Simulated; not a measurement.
# LaY4F: a trial structure relaxed, part 2 of 4

The task: take a trial cell of LaY4F to zero force and stress.

DFT PBE, scalar-relativistic, plane waves, PAW. The steps go on from the part before.

## (3) Rough relaxation on the coarse mesh

Edit input.yaml of step 2 so:

```diff
@@ -25 +25,6 @@
   eigenvalues: true
+relax:
+  adjacent_minimum: "off"
+  f_tol: 0.04
+  max_steps: 70
+  cell: { stress_tol: 0.4 }
```

On the command line:

```console
dft run input.yaml --threads 1 --pin off --max-ram 2560MiB --backend cpu --events-out ev --progress --plain --runs-dir out
```

Standard output:

```text
Warning: RAYON_NUM_THREADS=1 ignored (pool sized by the plan → 1); use --threads N
Engine: dft, aarch64-unknown-linux-gnu
[... 5 set-up lines as earlier in the session ...]
  parameter kappa = 0.804
  parameter beta = 0.06672455060314922
  exchange = pbe_x(kappa = kappa, mu = beta*pi^2/3)
  correlation = pbe_c(beta = beta)
Crystal: 6 atoms, lattice volume = 139.027 Å³
Basis set: ecut = 420 eV, 2733 PW (Γ), exchange–correlation on 80×80×80 points (8 copies of the dense FFT grid, shifted against one another)
Bands: 38, of which v1, the nominal top of the filled ones, is band 31 counted from 1 (30 counted from 0)
[... 1 set-up line as earlier in the session ...]
Space group: F-43m (ITA 216), of the structure as read, at distance tolerance 5.2e-5 Å
k-points: 8 of 64 (time reversal used)
Non-local potential: La, projectors of the file, l = 0: 3, l = 1: 2, l = 2: 2, l = 3: 3
Non-local potential: Y, projectors of the file, l = 0: 3, l = 1: 2, l = 2: 2, l = 3: 1
Non-local potential: F, projectors of the file, l = 0: 2, l = 1: 2, l = 2: 1
PAW form: soft (Blöchl's): semilocal exchange-correlation on the pseudo side does not see the compensation charge
PAW one-centre angular grid: La, 590 points (default); XC on 64 Gauss nodes
PAW one-centre angular grid: Y, 590 points (default); XC on 64 Gauss nodes
PAW one-centre angular grid: F, 110 points (default); XC on 64 Gauss nodes
Initial density: superposition of atomic densities (neutral atoms: chi_scale 0, normalization atom), corrected by the library's trained network
Initial wavefunctions: pseudopotential atomic-orbital guess
Functional: x = pbe(κ = 0.804, μ = 0.2195149727645171), c = pbe(β = 0.06672455060314922)
SCF iter   1: F=—  HF=-125209.071417 eV  |F-HF|=—  |Δ(HF+E_count)|=         —  Δρ=1.19e1  dr2=1.36e5  ethr=1.77e-3  ⟨swp⟩=84.8  Hψ=20275  notcnv=8  defer=87
preconditioner: auto → Resta (q_TF=auto, 2.385 Å⁻¹)  ε∞=1.4  [insulator: Δε(μ)=0.760 eV  Ē_g=16.051 eV  σ=0.100 eV  W_gap=0.75  n_scr=26 (ndim 8)  ℏωp=10.0 eV  f_vac=0.426  D(μ)=0.56/eV (n_scr^D=0)  ε∞_Penn≈1.4  vacuum switching on, ρ_ref=1.9e-2 e/Å³]
SCF iter   2: F=—  HF=-39784.970834 eV  |F-HF|=—  |Δ(HF+E_count)|=    8.54e4  Δρ=4.97e0  dr2=2.62e4  ethr=1.77e-3  ⟨swp⟩=35.0  Hψ=9421  notcnv=0  defer=39
preconditioner: auto → LDOS  [insulator: Δε(μ)=1.035 eV  Ē_g=20.707 eV  σ=0.100 eV  W_gap=0.60  n_scr=26 (ndim 8)  ℏωp=12.6 eV  f_vac=0.426  D(μ)=30.78/eV (n_scr^D=608)  ε∞_Penn≈1.4  β→1.0]
SCF iter   3: F=—  HF=-25109.396536 eV  |F-HF|=—  |Δ(HF+E_count)|=    1.47e4  Δρ=2.32e0  dr2=7.74e3  ethr=1.77e-3  ⟨swp⟩=39.1  Hψ=9171  notcnv=0  defer=44
SCF iter   4: F=—  HF=-22808.072266 eV  |F-HF|=—  |Δ(HF+E_count)|=    2.30e3  Δρ=1.01e0  dr2=1.44e3  ethr=1.77e-3  ⟨swp⟩=20.8  Hψ=6633  notcnv=0  defer=5
SCF iter   5: F=—  HF=-22337.620468 eV  |F-HF|=—  |Δ(HF+E_count)|=    4.70e2  Δρ=4.08e-1  dr2=1.98e2  ethr=1.77e-3  ⟨swp⟩=16.2  Hψ=4170  notcnv=0  defer=9
SCF iter   6: F=—  HF=-22268.813434 eV  |F-HF|=—  |Δ(HF+E_count)|=    6.88e1  Δρ=2.44e-1  dr2=4.83e1  ethr=1.77e-3  ⟨swp⟩=10.9  Hψ=1866  notcnv=0  defer=9
SCF iter   7: F=—  HF=-22260.386632 eV  |F-HF|=—  |Δ(HF+E_count)|=    8.43e0  Δρ=6.23e-2  dr2=5.42e0  ethr=1.77e-3  ⟨swp⟩=8.5  Hψ=1155  notcnv=0  defer=5
SCF iter   8: F=—  HF=-22259.667059 eV  |F-HF|=—  |Δ(HF+E_count)|=   7.20e-1  Δρ=4.92e-2  dr2=5.26e0  ethr=1.77e-3  ⟨swp⟩=6.0  Hψ=895  notcnv=0  defer=6
SCF iter   9: F=—  HF=-22259.475283 eV  |F-HF|=—  |Δ(HF+E_count)|=   1.92e-1  Δρ=4.45e-2  dr2=1.83e0  ethr=1.77e-3  ⟨swp⟩=5.2  Hψ=647  notcnv=0  defer=6
SCF iter  10: F=—  HF=-22259.074437 eV  |F-HF|=—  |Δ(HF+E_count)|=   4.01e-1  Δρ=6.13e-3  dr2=5.47e-2  ethr=1.77e-3  ⟨swp⟩=3.9  Hψ=608  notcnv=0  defer=5
SCF iter  11: F=—  HF=-22259.086400 eV  |F-HF|=—  |Δ(HF+E_count)|=   1.20e-2  Δρ=4.32e-3  dr2=1.39e-2  ethr=8.82e-5  ⟨swp⟩=2.5  Hψ=645  notcnv=0  defer=6
SCF iter  12: F=—  HF=-22259.087603 eV  |F-HF|=—  |Δ(HF+E_count)|=   1.20e-3  Δρ=1.05e-3  dr2=9.80e-4  ethr=2.24e-5  ⟨swp⟩=2.0  Hψ=505  notcnv=0  defer=6
SCF iter  13: F=—  HF=-22259.088736 eV  |F-HF|=—  |Δ(HF+E_count)|=   1.13e-3  Δρ=4.10e-4  dr2=2.01e-4  ethr=1.58e-6  ⟨swp⟩=2.6  Hψ=508  notcnv=0  defer=6
SCF iter  14: F=—  HF=-22259.088801 eV  |F-HF|=—  |Δ(HF+E_count)|=   6.44e-5  Δρ=8.63e-5  dr2=7.90e-6  ethr=3.23e-7  ⟨swp⟩=2.0  Hψ=521  notcnv=0  defer=6
SCF iter  15: F=—  HF=-22259.088809 eV  |F-HF|=—  |Δ(HF+E_count)|=   8.61e-6  Δρ=1.89e-5  dr2=3.60e-7  ethr=1.27e-8  ⟨swp⟩=3.8  Hψ=649  notcnv=0  defer=6
SCF iter  16: F=—  HF=-22259.088809 eV  |F-HF|=—  |Δ(HF+E_count)|=   2.64e-7  Δρ=9.48e-6  dr2=1.33e-7  ethr=1.61e-10  ⟨swp⟩=20.9  Hψ=2604  notcnv=0
SCF iter  17: F=-22259.088809 eV  HF=-22259.088809 eV  |F-HF|=1.86e-8  |Δ(HF+E_count)|=   2.80e-8  Δρ=3.25e-6  dr2=1.54e-8  ethr=1.61e-10  ⟨swp⟩=5.9  Hψ=1451  notcnv=0
SCF 1 converged in 17 iterations: F = -22259.088809 eV  dr2 = 1.54e-8
relax step   1: F+E_penalty+E_count = -22259.08880947 eV  Δ(F+E_penalty+E_count) = +0.000e0 eV  max|allowed force component| = 9.703e1 eV/Å  Δτ_max = 0.0000 Å  P = +372.831 GPa  Ω = 139.027 Å³  (17 SCF iters, dr2 threshold 1.00e-7 eV, accepted)
Crystal: 6 atoms, lattice volume = 144.933 Å³
Basis set: ecut = 420 eV, 2741 PW (Γ), exchange–correlation on 80×80×80 points (8 copies of the dense FFT grid, shifted against one another)
Initial density: handed on by an earlier stage of this run
Initial wavefunctions: those handed on with the density
SCF iter   1: F=—  HF=-22385.593912 eV  |F-HF|=—  |Δ(HF+E_count)|=         —  Δρ=1.79e-1  dr2=1.28e2  ethr=3.10e-3  ⟨swp⟩=7.6  Hψ=1726  notcnv=0
preconditioner: auto → LDOS  [metal: Δε(μ)=0.099 eV  Ē_g=5.177 eV  σ=0.100 eV  W_gap=0.48  n_scr=26 (ndim 8)  ℏωp=16.3 eV  f_vac=0.154  D(μ)=8.42/eV (n_scr^D=64)  β→1.0]
SCF iter   2: F=—  HF=-22361.169112 eV  |F-HF|=—  |Δ(HF+E_count)|=    2.44e1  Δρ=8.60e-2  dr2=5.89e0  ethr=3.10e-3  ⟨swp⟩=5.6  Hψ=1284  notcnv=0  defer=8
SCF iter   3: F=—  HF=-22361.403109 eV  |F-HF|=—  |Δ(HF+E_count)|=   2.34e-1  Δρ=3.92e-2  dr2=4.40e0  ethr=3.10e-3  ⟨swp⟩=5.9  Hψ=847  notcnv=0  defer=5
SCF iter   4: F=—  HF=-22360.625994 eV  |F-HF|=—  |Δ(HF+E_count)|=   7.77e-1  Δρ=1.27e-2  dr2=2.91e-1  ethr=3.10e-3  ⟨swp⟩=4.2  Hψ=704  notcnv=0  defer=5
SCF iter   5: F=—  HF=-22360.606792 eV  |F-HF|=—  |Δ(HF+E_count)|=   1.92e-2  Δρ=7.04e-3  dr2=5.10e-2  ethr=4.70e-4  ⟨swp⟩=3.0  Hψ=592  notcnv=0  defer=8
SCF iter   6: F=—  HF=-22360.596749 eV  |F-HF|=—  |Δ(HF+E_count)|=   1.00e-2  Δρ=1.65e-3  dr2=4.75e-3  ethr=8.22e-5  ⟨swp⟩=2.0  Hψ=568  notcnv=0  defer=8
SCF iter   7: F=—  HF=-22360.596193 eV  |F-HF|=—  |Δ(HF+E_count)|=   5.57e-4  Δρ=3.95e-4  dr2=2.12e-4  ethr=7.67e-6  ⟨swp⟩=2.0  Hψ=513  notcnv=0  defer=7
SCF iter   8: F=—  HF=-22360.596320 eV  |F-HF|=—  |Δ(HF+E_count)|=   1.28e-4  Δρ=1.17e-4  dr2=1.48e-5  ethr=3.42e-7  ⟨swp⟩=2.0  Hψ=545  notcnv=0  defer=7
SCF iter   9: F=—  HF=-22360.596328 eV  |F-HF|=—  |Δ(HF+E_count)|=   8.26e-6  Δρ=7.20e-5  dr2=9.13e-6  ethr=2.39e-8  ⟨swp⟩=2.2  Hψ=518  notcnv=0  defer=7
SCF iter  10: F=-22360.596327 eV  HF=-22360.596327 eV  |F-HF|=1.07e-7  |Δ(HF+E_count)|=   9.93e-7  Δρ=1.29e-5  dr2=2.41e-7  ethr=9.68e-10  ⟨swp⟩=13.2  Hψ=2081  notcnv=0
SCF 2 converged in 10 iterations: F = -22360.596327 eV  dr2 = 2.41e-7
relax step   2: F+E_penalty+E_count = -22360.59632719 eV  Δ(F+E_penalty+E_count) = -1.015e2 eV  max|allowed force component| = 4.355e1 eV/Å  Δτ_max = 0.1955 Å  P = +186.622 GPa  Ω = 144.933 Å³  energy of the carried Pulay correction = -1.319e-2 eV  (10 SCF iters, dr2 threshold 6.00e-7 eV, accepted)
Crystal: 6 atoms, lattice volume = 166.760 Å³
Basis set: ecut = 420 eV, 3287 PW (Γ), exchange–correlation on 80×80×80 points (8 copies of the dense FFT grid, shifted against one another)
SCF iter   1: F=—  HF=-22417.298294 eV  |F-HF|=—  |Δ(HF+E_count)|=         —  Δρ=1.03e-1  dr2=6.26e1  ethr=3.10e-3  ⟨swp⟩=8.5  Hψ=1571  notcnv=0
preconditioner: auto → LDOS  [metal: Δε(μ)=0.084 eV  Ē_g=5.992 eV  σ=0.100 eV  W_gap=0.44  n_scr=26 (ndim 8)  ℏωp=15.2 eV  f_vac=0.173  D(μ)=13.78/eV (n_scr^D=168)  β→1.0]
SCF iter   2: F=—  HF=-22404.908777 eV  |F-HF|=—  |Δ(HF+E_count)|=    1.24e1  Δρ=6.59e-2  dr2=9.19e0  ethr=3.10e-3  ⟨swp⟩=5.6  Hψ=867  notcnv=0  defer=5
SCF iter   3: F=—  HF=-22404.790123 eV  |F-HF|=—  |Δ(HF+E_count)|=   1.19e-1  Δρ=3.90e-2  dr2=5.99e0  ethr=3.10e-3  ⟨swp⟩=4.2  Hψ=751  notcnv=0  defer=4
SCF iter   4: F=—  HF=-22403.886087 eV  |F-HF|=—  |Δ(HF+E_count)|=   9.04e-1  Δρ=1.32e-2  dr2=3.12e-1  ethr=3.10e-3  ⟨swp⟩=4.5  Hψ=723  notcnv=0  defer=3
SCF iter   5: F=—  HF=-22403.886603 eV  |F-HF|=—  |Δ(HF+E_count)|=   5.16e-4  Δρ=5.85e-3  dr2=4.96e-2  ethr=5.03e-4  ⟨swp⟩=3.6  Hψ=714  notcnv=0  defer=3
SCF iter   6: F=—  HF=-22403.876103 eV  |F-HF|=—  |Δ(HF+E_count)|=   1.05e-2  Δρ=2.29e-3  dr2=1.28e-2  ethr=8.01e-5  ⟨swp⟩=2.0  Hψ=452  notcnv=0  defer=3
SCF iter   7: F=—  HF=-22403.874230 eV  |F-HF|=—  |Δ(HF+E_count)|=   1.87e-3  Δρ=5.55e-4  dr2=7.66e-4  ethr=2.06e-5  ⟨swp⟩=2.5  Hψ=574  notcnv=0  defer=3
SCF iter   8: F=—  HF=-22403.874152 eV  |F-HF|=—  |Δ(HF+E_count)|=   7.82e-5  Δρ=1.45e-4  dr2=6.89e-5  ethr=1.23e-6  ⟨swp⟩=2.8  Hψ=569  notcnv=0  defer=3
SCF iter   9: F=—  HF=-22403.874143 eV  |F-HF|=—  |Δ(HF+E_count)|=   8.69e-6  Δρ=8.28e-5  dr2=1.44e-5  ethr=1.11e-7  ⟨swp⟩=2.8  Hψ=566  notcnv=0  defer=3
SCF iter  10: F=-22403.874141 eV  HF=-22403.874141 eV  |F-HF|=1.38e-7  |Δ(HF+E_count)|=   1.82e-6  Δρ=1.73e-5  dr2=4.70e-7  ethr=9.68e-10  ⟨swp⟩=10.0  Hψ=2220  notcnv=0
SCF 3 converged in 10 iterations: F = -22403.874141 eV  dr2 = 4.70e-7
relax step   3: F+E_penalty+E_count = -22403.87414121 eV  Δ(F+E_penalty+E_count) = -4.328e1 eV  max|allowed force component| = 2.258e1 eV/Å  Δτ_max = 0.1094 Å  P = +94.832 GPa  Ω = 166.760 Å³  energy of the carried Pulay correction = -5.755e-2 eV  (10 SCF iters, dr2 threshold 6.00e-7 eV, accepted)
[... from here on, the SCF cycles and remarks between the steps are left out ...]
relax step   4: F+E_penalty+E_count = -22428.78263893 eV  Δ(F+E_penalty+E_count) = -2.491e1 eV  max|allowed force component| = 8.050e0 eV/Å  Δτ_max = 0.1375 Å  P = +39.502 GPa  Ω = 191.312 Å³  energy of the carried Pulay correction = -1.005e-1 eV  (10 SCF iters, dr2 threshold 6.00e-7 eV, accepted)
relax step   5: F+E_penalty+E_count = -22435.83833929 eV  Δ(F+E_penalty+E_count) = -7.056e0 eV  max|allowed force component| = 3.181e0 eV/Å  Δτ_max = 0.0600 Å  P = +19.100 GPa  Ω = 217.129 Å³  energy of the carried Pulay correction = -1.395e-1 eV  (9 SCF iters, dr2 threshold 6.00e-7 eV, accepted)
relax step   6: F+E_penalty+E_count = -22438.56256498 eV  Δ(F+E_penalty+E_count) = -2.724e0 eV  max|allowed force component| = 1.165e0 eV/Å  Δτ_max = 0.0295 Å  P = +7.010 GPa  Ω = 245.745 Å³  energy of the carried Pulay correction = -1.768e-1 eV  (9 SCF iters, dr2 threshold 6.00e-7 eV, accepted)
relax step   7: F+E_penalty+E_count = -22439.13769270 eV  Δ(F+E_penalty+E_count) = -5.751e-1 eV  max|allowed force component| = 4.231e-1 eV/Å  Δτ_max = 0.0159 Å  P = +0.876 GPa  Ω = 266.630 Å³  energy of the carried Pulay correction = -2.008e-1 eV  (9 SCF iters, dr2 threshold 6.00e-7 eV, accepted)
relax step   8: F+E_penalty+E_count = -22439.19022604 eV  Δ(F+E_penalty+E_count) = -5.253e-2 eV  max|allowed force component| = 6.314e-2 eV/Å  Δτ_max = 0.0246 Å  P = +0.266 GPa  Ω = 267.308 Å³  energy of the carried Pulay correction = -2.016e-1 eV  (7 SCF iters, dr2 threshold 6.00e-7 eV, accepted)
relax step   9: F+E_penalty+E_count = -22439.19107648 eV  Δ(F+E_penalty+E_count) = -8.504e-4 eV  max|allowed force component| = 4.845e-3 eV/Å  Δτ_max = 0.0036 Å  P = +0.011 GPa  Ω = 268.199 Å³  energy of the carried Pulay correction = -2.026e-1 eV  (6 SCF iters, dr2 threshold 2.49e-7 eV, accepted)
relax step  10: F+E_penalty+E_count = -22441.03539045 eV  Δ(F+E_penalty+E_count) = -1.844e0 eV  max|allowed force component| = 4.429e-3 eV/Å  Δτ_max = 0.0000 Å  P = +6.005 GPa  Ω = 268.199 Å³  stress off target by 6.00e0 GPa  SCF on the basis re-selected at this cell (its energy is not comparable with the rows above)  (9 SCF iters)
relax step  11: F+E_penalty+E_count = -22441.84292716 eV  Δ(F+E_penalty+E_count) = -8.075e-1 eV  max|allowed force component| = 8.861e-2 eV/Å  Δτ_max = 0.0315 Å  P = +2.589 GPa  Ω = 300.226 Å³  energy of the carried Pulay correction = -1.672e-2 eV  (11 SCF iters, dr2 threshold 6.00e-7 eV, accepted)
relax step  12: F+E_penalty+E_count = -22442.05558785 eV  Δ(F+E_penalty+E_count) = -2.127e-1 eV  max|allowed force component| = 1.423e-1 eV/Å  Δτ_max = 0.0316 Å  P = +0.003 GPa  Ω = 336.432 Å³  energy of the carried Pulay correction = -4.011e-2 eV  (11 SCF iters, dr2 threshold 6.00e-7 eV, accepted)
relax step  13: F+E_penalty+E_count = -22442.06982343 eV  Δ(F+E_penalty+E_count) = -1.424e-2 eV  max|allowed force component| = 6.126e-2 eV/Å  Δτ_max = 0.0140 Å  P = +0.058 GPa  Ω = 334.179 Å³  energy of the carried Pulay correction = -3.878e-2 eV  (7 SCF iters, dr2 threshold 6.00e-7 eV, accepted)
relax step  14: F+E_penalty+E_count = -22442.07255652 eV  Δ(F+E_penalty+E_count) = -2.733e-3 eV  max|allowed force component| = 2.721e-3 eV/Å  Δτ_max = 0.0094 Å  P = +0.008 GPa  Ω = 334.325 Å³  energy of the carried Pulay correction = -3.887e-2 eV  (7 SCF iters, dr2 threshold 2.35e-7 eV, accepted)
Basis set: ecut = 420 eV, 6423 PW (Γ), exchange–correlation on 108×108×108 points (8 copies of the dense FFT grid, shifted against one another)
iter 1 solved again at ethr=1.47e-5 eV; its pass at ethr=3.10e-3 eV (dr2=9.12e-3 eV) is discarded
SCF iter   1: F=—  HF=-22442.137559 eV  |F-HF|=—  |Δ(HF+E_count)|=         —  Δρ=1.42e-3  dr2=1.58e-3  ethr=1.47e-5  ⟨swp⟩=3.6  Hψ=1943  notcnv=0
preconditioner: auto → LDOS  [metal: Δε(μ)=0.031 eV  Ē_g=1.607 eV  σ=0.100 eV  W_gap=0.17  n_scr=58 (ndim 8)  ℏωp=9.1 eV  f_vac=0.191  D(μ)=6.55/eV (n_scr^D=26)  β→1.0]
SCF iter   2: F=—  HF=-22442.144644 eV  |F-HF|=—  |Δ(HF+E_count)|=   7.08e-3  Δρ=1.24e-3  dr2=3.72e-3  ethr=2.54e-6  ⟨swp⟩=2.4  Hψ=478  notcnv=0
SCF iter   3: F=—  HF=-22442.144026 eV  |F-HF|=—  |Δ(HF+E_count)|=   6.18e-4  Δρ=1.00e-4  dr2=6.03e-6  ethr=2.54e-6  ⟨swp⟩=2.0  Hψ=396  notcnv=0
SCF iter   4: F=—  HF=-22442.144103 eV  |F-HF|=—  |Δ(HF+E_count)|=   7.77e-5  Δρ=1.11e-5  dr2=5.28e-7  ethr=9.72e-9  ⟨swp⟩=2.8  Hψ=540  notcnv=0
SCF iter   5: F=—  HF=-22442.144022 eV  |F-HF|=—  |Δ(HF+E_count)|=   8.08e-5  Δρ=2.50e-6  dr2=1.19e-7  ethr=8.52e-10  ⟨swp⟩=2.1  Hψ=419  notcnv=0
SCF iter   6: F=—  HF=-22442.144022 eV  |F-HF|=—  |Δ(HF+E_count)|=  6.51e-10  Δρ=1.19e-6  dr2=1.12e-8  ethr=1.91e-10  ⟨swp⟩=2.0  Hψ=393  notcnv=0
SCF iter   7: F=-22442.144022 eV  HF=-22442.144022 eV  |F-HF|=1.56e-10  |Δ(HF+E_count)|=   3.90e-9  Δρ=3.69e-7  dr2=7.01e-10  ethr=6.19e-12  ⟨swp⟩=7.6  Hψ=1307  notcnv=0
SCF 15 converged in 7 iterations: F = -22442.144022 eV  dr2 = 7.01e-10
relax step  15: F+E_penalty+E_count = -22442.14402241 eV  Δ(F+E_penalty+E_count) = -7.147e-2 eV  max|allowed force component| = 2.576e-3 eV/Å  Δτ_max = 0.0000 Å  P = +0.268 GPa  Ω = 334.325 Å³  stress off target by 2.68e-1 GPa  SCF on the basis re-selected at this cell (its energy is not comparable with the rows above)  (7 SCF iters)
basis re-selected at this cell: Δ(F+E_penalty+E_count) = -7.147e-2 eV, ΔP = +0.260 GPa vs the last step (what re-selecting the basis moved, of the pressure what is left beyond the Pulay correction that the steps carried, after the strain that the cell walked since its last selection, with what the two solves' SCF thresholds leave and, on support functions, any second-order correction that the steps lacked; it is no measure of the basis error at this ecutwfc). The dense FFT grid was sized anew with the basis: this SCF ran on 54×54×54 points, the steps before it on 50×50×50, so part of this shift can come from that change (see relax.cell in the input reference). This SCF's stress stands 2.68e-1 GPa from its target on what of the cell is left free (relax.cell.stress_tol is 4.00e-1 GPa) and its largest allowed force component is 2.58e-3 eV/Å (relax.f_tol is 4.00e-2 eV/Å): within both
SCF converged after 7 iterations
Free energy (F): -22442.144022 eV
Harris-Foulkes:  -22442.144022 eV  (|F-HF|=1.56e-10)
Internal energy: -22442.111165 eV  (E = F + TS)
E sigma→0 (E₀):  -22442.127594 eV
Entropy (-TS):   -0.032857 eV (-5.476 meV/atom)
Fermi energy:    3.034401 eV
--- Per-component energies (eV) ---
  E_band       = -929.184971
  E_kinetic    = 1631.703496
  E_local      = -6003.376085  (includes V_loc(G=0)·N_el)
  E_nonlocal   = 370.309115
  E_hartree    = 2227.681063
  E_xc         = -910.347938
  E_vxc        = -1043.485765  (∫ρ·V_xc dr)
  E_paw        = -16917.055942  (= ΣΔE_a)
  E_vpaw       = -339.700127  (= ΣTr[D̂ρ^β])
  E_aug_tail   = 0.002039  (compensation charges beyond the density's cutoff)
  E_ewald      = -2841.026913
  E_smearing   = -0.032857  (= −TS)
  E_closure    = -0.000000  (closes the sum)
  Σ components = -22442.144022   (vs F -22442.144022, Δ=0.00e0)
--- Forces (eV/Å), atoms counted from 1 ---
  atom   1  La     0.00000000    -0.00000000    -0.00000000
  atom   2  Y      0.00257559    -0.00257559    -0.00257559
  atom   3  Y      0.00257559     0.00257559     0.00257559
  atom   4  Y     -0.00257559     0.00257559    -0.00257559
  atom   5  Y     -0.00257559    -0.00257559     0.00257559
  atom   6  F      0.00000000     0.00000000     0.00000000
  max |Σ_I F_I| component: 4.64e-17 eV/Å
--- Stress (GPa, compression-positive) ---
        0.268485      -0.000000      -0.000000
       -0.000000       0.268485       0.000000
       -0.000000       0.000000       0.268485
  P = ⅓ Tr σ = 0.2685 GPa (2.685 kbar)
--- Band table (eV; the first three rows and the last of 8) ---
  k-point 0: bands = ["-40.1404", "-40.0960", "-40.0960", "-40.0960", "-28.8989", "-20.3379", "-20.3379", "-20.3379", "-20.2589", "-20.2589", "-20.1281", "-20.1281", "-20.1281", "-20.0962", "-20.0685", "-20.0685", "-20.0685", "-16.5536", "-12.5968", "-12.5968", "-12.5968", "0.5999", "1.7716", "1.7716", "1.7716", "2.2227", "2.2227", "2.6323", "2.6323", "2.6323", "2.6493", "3.3116", "3.3116", "3.3116", "4.1856", "4.1856", "4.1856", "4.7896"]
  k-point 1: bands = ["-40.1377", "-40.0988", "-40.0960", "-40.0960", "-28.8981", "-20.3645", "-20.3257", "-20.3257", "-20.2563", "-20.2563", "-20.2346", "-20.1374", "-20.1374", "-20.1281", "-20.0750", "-20.0750", "-19.8980", "-16.5536", "-12.6057", "-12.5942", "-12.5942", "0.7603", "1.7664", "1.7664", "1.7715", "2.2289", "2.2289", "2.3049", "2.7158", "2.7585", "2.7585", "3.3147", "3.3840", "3.3840", "3.8861", "3.8861", "4.2171", "4.5498"]
  k-point 2: bands = ["-40.1344", "-40.1021", "-40.0960", "-40.0960", "-28.8973", "-20.4048", "-20.3128", "-20.3128", "-20.2682", "-20.2515", "-20.2515", "-20.1511", "-20.1511", "-20.1281", "-20.0802", "-20.0802", "-19.8186", "-16.5536", "-12.6146", "-12.5916", "-12.5916", "0.9614", "1.7351", "1.7643", "1.7643", "2.2047", "2.2271", "2.2271", "2.6150", "3.0168", "3.0168", "3.2164", "3.2473", "3.2473", "3.9016", "3.9016", "4.0690", "4.1390"]
  k-point 7: bands = ["-40.1318", "-40.1048", "-40.0960", "-40.0960", "-28.8967", "-20.4502", "-20.2901", "-20.2851", "-20.2613", "-20.2590", "-20.2488", "-20.1627", "-20.1378", "-20.1374", "-20.1094", "-20.0986", "-19.7681", "-16.5536", "-12.6258", "-12.5877", "-12.5868", "1.1441", "1.6949", "1.7374", "1.7999", "2.0605", "2.1721", "2.5101", "2.6910", "2.7069", "2.9100", "3.0483", "3.2579", "3.6071", "3.6202", "3.8669", "4.2965", "4.3154"]
--- Relaxed structure (13 steps of the walk, 13 accepted, 2 SCFs on fresh bases) ---
  F+E_penalty+E_count = -22442.14402241 eV   max|allowed force component| = 2.576e-3 eV/Å   (the final SCF, on the basis selected at the relaxed cell)
  cell:  # Å, volume = 334.3250 Å³
    - [6.463462345637134e-33, 5.508663978258021, 5.508663978258021]
    - [5.508663978258021, -3.8703025292612146e-35, 5.508663978258021]
    - [5.508663978258021, 5.508663978258021, 1.4728120516409763e-32]
  atoms:
    - { symbol: La, position: [0.5, 0.5, 0.5] }
    - { symbol: Y, position: [0.07979028641287877, 0.6400699045290403, 0.6400699045290403] }
    - { symbol: Y, position: [0.6400699045290403, 0.6400699045290403, 0.6400699045290403] }
    - { symbol: Y, position: [0.6400699045290403, 0.07979028641287877, 0.6400699045290403] }
    - { symbol: Y, position: [0.6400699045290403, 0.6400699045290403, 0.07979028641287877] }
    - { symbol: F, position: [4.1684786045432443e-17, 3.859086684170011e-17, 3.741306805391559e-17] }
```

Wall time 2 min (1 thread of Arm Neoverse V2, shared host); peak memory 0.53 GiB.

Relaxation path:

| step | energy from step 1 (eV/cell) | largest force component (eV/Å) | pressure (GPa) | volume (Å³) |
| --- | --- | --- | --- | --- |
| 1 | 0.0000 | 97.0274 | 372.83 | 139.03 |
| 2 | -101.5075 | 43.5461 | 186.62 | 144.93 |
| 3 | -144.7853 | 22.5845 | 94.83 | 166.76 |
| 4 | -169.6938 | 8.0503 | 39.50 | 191.31 |
| 5 | -176.7495 | 3.1806 | 19.10 | 217.13 |
| 6 | -179.4738 | 1.1645 | 7.01 | 245.75 |
| 7 | -180.0489 | 0.4231 | 0.88 | 266.63 |
| 8 | -180.1014 | 0.0631 | 0.27 | 267.31 |
| 9 | -180.1023 | 0.0048 | 0.01 | 268.20 |
| 10 | -181.9466 | 0.0044 | 6.00 | 268.20 |
| 11 | -182.7541 | 0.0886 | 2.59 | 300.23 |
| 12 | -182.9668 | 0.1423 | 0.00 | 336.43 |
| 13 | -182.9810 | 0.0613 | 0.06 | 334.18 |
| 14 | -182.9837 | 0.0027 | 0.01 | 334.32 |
| 15 | -183.0552 | 0.0026 | 0.27 | 334.32 |

Step 1 is the start. Steps 10, 15 each repeat the geometry before them on a plane-wave basis chosen anew, so the energy can jump there without any move.

Lengths and angles in the start's conventional setting:

|  | before | after | change |
| --- | --- | --- | --- |
| a (Å) | 8.223 | 11.017 | +34.0 % |
| b (Å) | 8.223 | 11.017 | +34.0 % |
| c (Å) | 8.223 | 11.017 | +34.0 % |
| volume (Å³/atom) | 23.17 | 55.72 | +140.5 % |
| shortest distance (Å) | 1.459 | 2.673 | +83.2 % |
| space group (0.01 Å) | F-43m | F-43m | same |

The run keeps the 24 symmetry operations of the start, so it could not have lowered the symmetry.

(Part 2 of 4 ends here.)
